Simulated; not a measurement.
**GaP: a line through an energy map**

One line of a two-coordinate grid on GaP (P6_3mc, No. 186; 4 atoms in the cell): shift of P3 along [0 0 1] is varied, at c/a of the conventional cell at fixed volume = 1.648.

Computed with an electronic-structure code (DFT PBEsol, scalar-relativistic, plane waves, PAW, unless a step's input says otherwise).

41 further runs of the same task are left out: 41 set aside as unsound or not needed.

### 1 Starting point

Symmetry: P6_3mc, No. 186, hexagonal system. The conventional cell has a = 3.833 Å, b = 3.833 Å, c = 6.318 Å, α = 90.00°, β = 90.00°, γ = 120.00°. Ga (site symmetry 3m) is surrounded by 4 P at 2.35 to 2.36 Å. P (site symmetry 3m) has 4 Ga at 2.35 to 2.36 Å as nearest neighbours.

As a file:

```cif
data_structure
_symmetry_space_group_name_H-M 'P 1'
_symmetry_Int_Tables_number 1
_cell_length_a 3.8328
_cell_length_b 3.8328
_cell_length_c 6.3183
_cell_angle_alpha 90.000
_cell_angle_beta 90.000
_cell_angle_gamma 120.000
_cell_volume 80.38
loop_
_atom_site_label
_atom_site_type_symbol
_atom_site_fract_x
_atom_site_fract_y
_atom_site_fract_z
_atom_site_occupancy
Ga1 Ga 0.66667 0.33333 0.50006 1
Ga2 Ga 0.33333 0.66667 0.00006 1
P1 P 0.66667 0.33333 0.87394 1
P2 P 0.33333 0.66667 0.37394 1
```

It goes back to an entry of the Materials Project, which need not be the stable form.

This cell was relaxed beforehand with the same method: volume 20.10 Å³/atom, gap on the mesh 1.29 eV.

### 2 What is varied

Atoms count from 1 in the order of the input.

The energy is mapped over a free internal coordinate and the cell.

First coordinate, shift of P3 along [0 0 1], its symmetry partners moved as symmetry demands (measured in the relaxed cell): 9 values from −0.282 Å. Second coordinate, c/a of the conventional cell at fixed volume: 9 values from 1.434 to 1.863.

Nothing else is relaxed (all other coordinates fixed). Energies count from the relaxed crystal. Points are written as (first, second).

### 3 Grid point (−0.282 Å, 1.648)

File input.yaml:

```yaml
crystal:
  lattice:
    - [3.8328272911, 0.0, 0.0]
    - [-1.9164136455, 3.3193258024, 0.0]
    - [0.0, 0.0, 6.3183073272]
  atoms:
    - { symbol: Ga, position: [0.6666666667, 0.3333333333, 0.5000601198] }
    - { symbol: Ga, position: [0.3333333333, 0.6666666667, 6.01198e-05] }
    - { symbol: P, position: [0.6666666667, 0.3333333333, 0.8293076733] }
    - { symbol: P, position: [0.3333333333, 0.6666666667, 0.3293076733] }
basis:
  ecutwfc: 420
kpoints:
  mp_grid: { grid: [9, 9, 4] }
hamiltonian:
  xc: pbesol
scf:
  occupations: { method: gaussian, width: 0.05 }
output:
  forces: true
  stress: true
  eigenvalues: true
  write_density: true
  write_potential: true
  elf: true
  volumetric_format: npy
```

Command:

```
> dft run input.yaml --threads 1 --pin off --max-ram 2048MiB --backend cpu --events-out ev --progress --plain --runs-dir out
```

The program printed, shortened:

```text
Warning: RAYON_NUM_THREADS=1 ignored (pool sized by the plan → 1); use --threads N
[...]
Pseudopotentials: kind: paw
Pseudopotential: Ga, paw, valence charge 13, recommended cutoff 420 eV (normal), Ga.paw
Pseudopotential: P, paw, valence charge 5, recommended cutoff 420 eV (normal), P.paw
Functional definition: PBEsol
[...]
Crystal: 4 atoms, lattice volume = 80.384 Å³
Basis set: ecut = 420 eV, 1581 PW (Γ), exchange–correlation on 54×54×90 points (8 copies of the dense FFT grid, shifted against one another)
Bands: 22, of which v1, the nominal top of the filled ones, is band 18 counted from 1 (17 counted from 0)
Symmetry: 12 space group operations
Space group: P63mc (ITA 186), of the structure as read, at distance tolerance 4.3e-5 Å
k-points: 36 of 324 (time reversal used)
[...]
SCF iter   1: F=—  HF=-8967.003747 eV  |F-HF|=—  |Δ(HF+E_count)|=         —  Δρ=4.40e-3  dr2=2.02e-2  ethr=1.77e-3  ⟨swp⟩=6.2  Hψ=3889  notcnv=0
[...]
SCF iter   7: F=-8966.998027 eV  HF=-8966.998027 eV  |F-HF|=1.01e-8  |Δ(HF+E_count)|=   2.62e-7  Δρ=2.38e-6  dr2=5.57e-9  ethr=2.78e-10  ⟨swp⟩=10.7  Hψ=5544  notcnv=0
[...]
SCF converged after 7 iterations
Free energy (F): -8966.998027 eV
[...]
E sigma→0 (E₀):  -8966.998027 eV
Fermi energy:    7.935017 eV
[...]
--- Forces (eV/Å), atoms counted from 1 ---
  atom   1  Ga    -0.00000000     0.00000000    -4.44418020
  atom   2  Ga    -0.00000000    -0.00000000    -4.44418020
  atom   3  P      0.00000000    -0.00000000     4.44418025
  atom   4  P      0.00000000    -0.00000000     4.44418025
[...]
--- Stress (GPa, compression-positive) ---
       -4.252004      -0.000000       0.000000
       -0.000000      -4.252004       0.000000
        0.000000       0.000000      19.640680
  P = ⅓ Tr σ = 3.7122 GPa (37.122 kbar)
--- Band table (eV; the first three rows and the last of 36) ---
  k-point 0: bands = ["-7.8847", "-7.8783", "-7.6606", "-7.6606", "-7.6258", "-7.6258", "-7.5943", "-7.5943", "-7.5859", "-7.5859", "-5.4805", "-3.1092", "-0.6680", "5.9454", "6.0044", "6.0044", "7.5797", "7.5797", "8.9323", "9.0896", "10.6517", "10.6517"]
[...]
```

Wall time 4.1 s (1 thread of Intel Xeon 6975P-C (Granite Rapids), shared host); peak memory 0.41 GiB.

Density in a lattice plane of the grid's cell (edges 3.83 and 6.32 Å, at 0.333 of the third edge), which holds Ga and P.

Ten even steps from '0' (0.04 e/Å³) to '9' (42.49 e/Å³):
```
00000000000000
00000000000000
00000000000000
00000000000000
00000000000000
00000000000000
00000000000000
00000000000000
00000000133000
00000000397100
00000000133000
00000000000000
00000000000000
00000000000000
00000000000000
00000000000000
00000000000000
00000000000000
00000000000000
00000000000000
```
Columns run along the first of these edges and rows up along the second, over one cell in 14 and 20 even steps from the bottom left corner. Atoms in the plane (fractional): Ga at (0.67, 0.50), P at (0.67, 0.83).

ELF in the same plane.

Values, 12 rows by 8 columns:
```
0.63 0.28 0.34 0.74 0.85 0.45 0.62 0.85
0.68 0.25 0.35 0.77 0.71 0.00 0.05 0.81
0.48 0.11 0.17 0.61 0.75 0.57 0.64 0.74
0.26 0.04 0.07 0.39 0.67 0.73 0.72 0.61
0.21 0.09 0.11 0.25 0.28 0.16 0.19 0.28
0.35 0.38 0.39 0.29 0.15 0.14 0.01 0.23
0.63 0.68 0.68 0.51 0.25 0.12 0.15 0.29
0.68 0.71 0.71 0.62 0.34 0.24 0.25 0.43
0.48 0.58 0.56 0.41 0.19 0.11 0.12 0.24
0.26 0.41 0.38 0.19 0.05 0.02 0.03 0.08
0.21 0.25 0.24 0.19 0.15 0.15 0.15 0.16
0.35 0.22 0.24 0.44 0.64 0.63 0.64 0.60
```
Columns run along the first of these edges and rows up along the second, over one cell in 8 and 12 even steps from the bottom left corner. Atoms in the plane (fractional): Ga at (0.67, 0.50), P at (0.67, 0.83).

Both are smooth fields of the valence electrons: close to the nuclei they are not physical.

Outside the cores ELF peaks at 0.91 on the P–Ga line, 0.8 Å from P.

Energy on the map's scale: 271 meV/atom.

### 4 Grid point (−0.211 Å, 1.648)

File input.yaml:

```yaml
crystal:
  lattice:
    - [3.8328272911, 0.0, 0.0]
    - [-1.9164136455, 3.3193258024, 0.0]
    - [0.0, 0.0, 6.3183073272]
  atoms:
    - { symbol: Ga, position: [0.6666666667, 0.3333333333, 0.5000601198] }
    - { symbol: Ga, position: [0.3333333333, 0.6666666667, 6.01198e-05] }
    - { symbol: P, position: [0.6666666667, 0.3333333333, 0.840465725] }
    - { symbol: P, position: [0.3333333333, 0.6666666667, 0.340465725] }
basis:
  ecutwfc: 420
kpoints:
  mp_grid: { grid: [9, 9, 4] }
hamiltonian:
  xc: pbesol
scf:
  occupations: { method: gaussian, width: 0.05 }
output:
  forces: true
  stress: true
  eigenvalues: true
```

Command:

```
> dft run input.yaml --threads 1 --pin off --max-ram 2048MiB --backend cpu --events-out ev --progress --plain --runs-dir out
```

The program printed, shortened:

```text
Warning: RAYON_NUM_THREADS=1 ignored (pool sized by the plan → 1); use --threads N
[...]
[... 4 set-up lines as earlier in the session ...]
[...]
Crystal: 4 atoms, lattice volume = 80.384 Å³
Basis set: ecut = 420 eV, 1581 PW (Γ), exchange–correlation on 54×54×90 points (8 copies of the dense FFT grid, shifted against one another)
Bands: 22, of which v1, the nominal top of the filled ones, is band 18 counted from 1 (17 counted from 0)
[... 2 set-up lines as earlier in the session ...]
k-points: 36 of 324 (time reversal used)
[...]
SCF iter   1: F=—  HF=-8967.524275 eV  |F-HF|=—  |Δ(HF+E_count)|=         —  Δρ=4.57e-3  dr2=2.29e-2  ethr=1.77e-3  ⟨swp⟩=6.2  Hψ=3874  notcnv=0
[...]
SCF iter   7: F=-8967.517563 eV  HF=-8967.517563 eV  |F-HF|=9.80e-9  |Δ(HF+E_count)|=   2.43e-7  Δρ=2.56e-6  dr2=6.60e-9  ethr=2.78e-10  ⟨swp⟩=6.4  Hψ=3306  notcnv=0
[...]
SCF converged after 7 iterations
Free energy (F): -8967.517563 eV
[...]
E sigma→0 (E₀):  -8967.517563 eV
Fermi energy:    8.018954 eV
[...]
--- Forces (eV/Å), atoms counted from 1 ---
  atom   1  Ga     0.00000000     0.00000000    -2.97402248
  atom   2  Ga    -0.00000000    -0.00000000    -2.97402248
  atom   3  P      0.00000000    -0.00000000     2.97402023
  atom   4  P      0.00000000    -0.00000000     2.97402023
[...]
--- Stress (GPa, compression-positive) ---
       -3.432683      -0.000000       0.000000
       -0.000000      -3.432683       0.000000
        0.000000       0.000000      12.299866
  P = ⅓ Tr σ = 1.8115 GPa (18.115 kbar)
--- Band table (eV; the first three rows and the last of 36) ---
[... band rows left out ...]
[...]
```

It took 3.1 s on 1 thread of Intel Xeon 6975P-C (Granite Rapids), shared host; peak memory 0.4 GiB.

Energy on the map's scale: 141 meV/atom.

### 5 The run at (−0.141 Å, 1.648)

input.yaml: that of step 4 with these lines changed.

```diff
@@ -8,4 +8,4 @@
     - { symbol: Ga, position: [0.3333333333, 0.6666666667, 6.01198e-05] }
-    - { symbol: P, position: [0.6666666667, 0.3333333333, 0.840465725] }
-    - { symbol: P, position: [0.3333333333, 0.6666666667, 0.340465725] }
+    - { symbol: P, position: [0.6666666667, 0.3333333333, 0.8516237767] }
+    - { symbol: P, position: [0.3333333333, 0.6666666667, 0.3516237767] }
 basis:
```

Command:

```
> dft run input.yaml --threads 1 --pin off --max-ram 2048MiB --backend cpu --events-out ev --progress --plain --runs-dir out
```

The program printed, shortened:

```text
Warning: RAYON_NUM_THREADS=1 ignored (pool sized by the plan → 1); use --threads N
[...]
[... 4 set-up lines as earlier in the session ...]
[...]
Crystal: 4 atoms, lattice volume = 80.384 Å³
Basis set: ecut = 420 eV, 1581 PW (Γ), exchange–correlation on 54×54×90 points (8 copies of the dense FFT grid, shifted against one another)
Bands: 22, of which v1, the nominal top of the filled ones, is band 18 counted from 1 (17 counted from 0)
[... 2 set-up lines as earlier in the session ...]
k-points: 36 of 324 (time reversal used)
[...]
SCF iter   1: F=—  HF=-8967.859846 eV  |F-HF|=—  |Δ(HF+E_count)|=         —  Δρ=4.43e-3  dr2=2.44e-2  ethr=1.77e-3  ⟨swp⟩=6.2  Hψ=4004  notcnv=0
[...]
SCF iter   7: F=-8967.849184 eV  HF=-8967.849184 eV  |F-HF|=1.11e-8  |Δ(HF+E_count)|=   5.74e-7  Δρ=3.36e-6  dr2=9.86e-9  ethr=2.78e-10  ⟨swp⟩=7.3  Hψ=3917  notcnv=0
[...]
SCF converged after 7 iterations
Free energy (F): -8967.849184 eV
[...]
E sigma→0 (E₀):  -8967.849184 eV
Fermi energy:    8.014844 eV
[...]
--- Forces (eV/Å), atoms counted from 1 ---
  atom   1  Ga    -0.00000000     0.00000000    -1.77007671
  atom   2  Ga    -0.00000000    -0.00000000    -1.77007671
  atom   3  P      0.00000000     0.00000000     1.77007852
  atom   4  P      0.00000000    -0.00000000     1.77007852
[...]
--- Stress (GPa, compression-positive) ---
       -2.427428      -0.000000       0.000000
       -0.000000      -2.427428       0.000000
        0.000000       0.000000       6.823547
  P = ⅓ Tr σ = 0.6562 GPa (6.562 kbar)
--- Band table (eV; the first three rows and the last of 36) ---
[... band rows left out ...]
[...]
```

It took 2.9 s on 1 thread of Intel Xeon 6975P-C (Granite Rapids), shared host; peak memory 0.39 GiB.

Energy on the map's scale: 58 meV/atom.

### 6 Grid point (−0.070 Å, 1.648)

input.yaml: that of step 5 with these lines changed.

```diff
@@ -8,4 +8,4 @@
     - { symbol: Ga, position: [0.3333333333, 0.6666666667, 6.01198e-05] }
-    - { symbol: P, position: [0.6666666667, 0.3333333333, 0.8516237767] }
-    - { symbol: P, position: [0.3333333333, 0.6666666667, 0.3516237767] }
+    - { symbol: P, position: [0.6666666667, 0.3333333333, 0.8627818285] }
+    - { symbol: P, position: [0.3333333333, 0.6666666667, 0.3627818285] }
 basis:
```

Command:

```
> dft run input.yaml --threads 1 --pin off --max-ram 2048MiB --backend cpu --events-out ev --progress --plain --runs-dir out
```

The program printed, shortened:

```text
[...]
SCF converged after 7 iterations
Free energy (F): -8968.027174 eV
[...]
E sigma→0 (E₀):  -8968.027174 eV
Fermi energy:    7.966228 eV
[...]
--- Forces (eV/Å), atoms counted from 1 ---
  atom   1  Ga     0.00000000     0.00000000    -0.78887999
  atom   2  Ga    -0.00000000     0.00000000    -0.78887999
  atom   3  P      0.00000000     0.00000000     0.78888202
  atom   4  P     -0.00000000     0.00000000     0.78888202
[...]
--- Stress (GPa, compression-positive) ---
       -1.267125      -0.000000       0.000000
       -0.000000      -1.267125       0.000000
        0.000000       0.000000       2.823171
  P = ⅓ Tr σ = 0.0963 GPa (0.963 kbar)
--- Band table (eV; the first three rows and the last of 36) ---
  k-point 0: bands = ["-7.5907", "-7.5174", "-7.4855", "-7.4855", "-7.4683", "-7.4683", "-7.4060", "-7.4060", "-7.3854", "-7.3854", "-5.4953", "-3.3149", "0.0673", "5.9552", "5.9552", "6.7399", "7.3018", "7.3018", "8.6293", "8.9873", "10.7368", "10.7368"]
[...]
```

Run time: 2.8 s. Hardware: 1 thread of Intel Xeon 6975P-C (Granite Rapids), shared host; peak memory 0.38 GiB.

On the map this point reads 13 meV/atom.

[end of part 1 of 2]
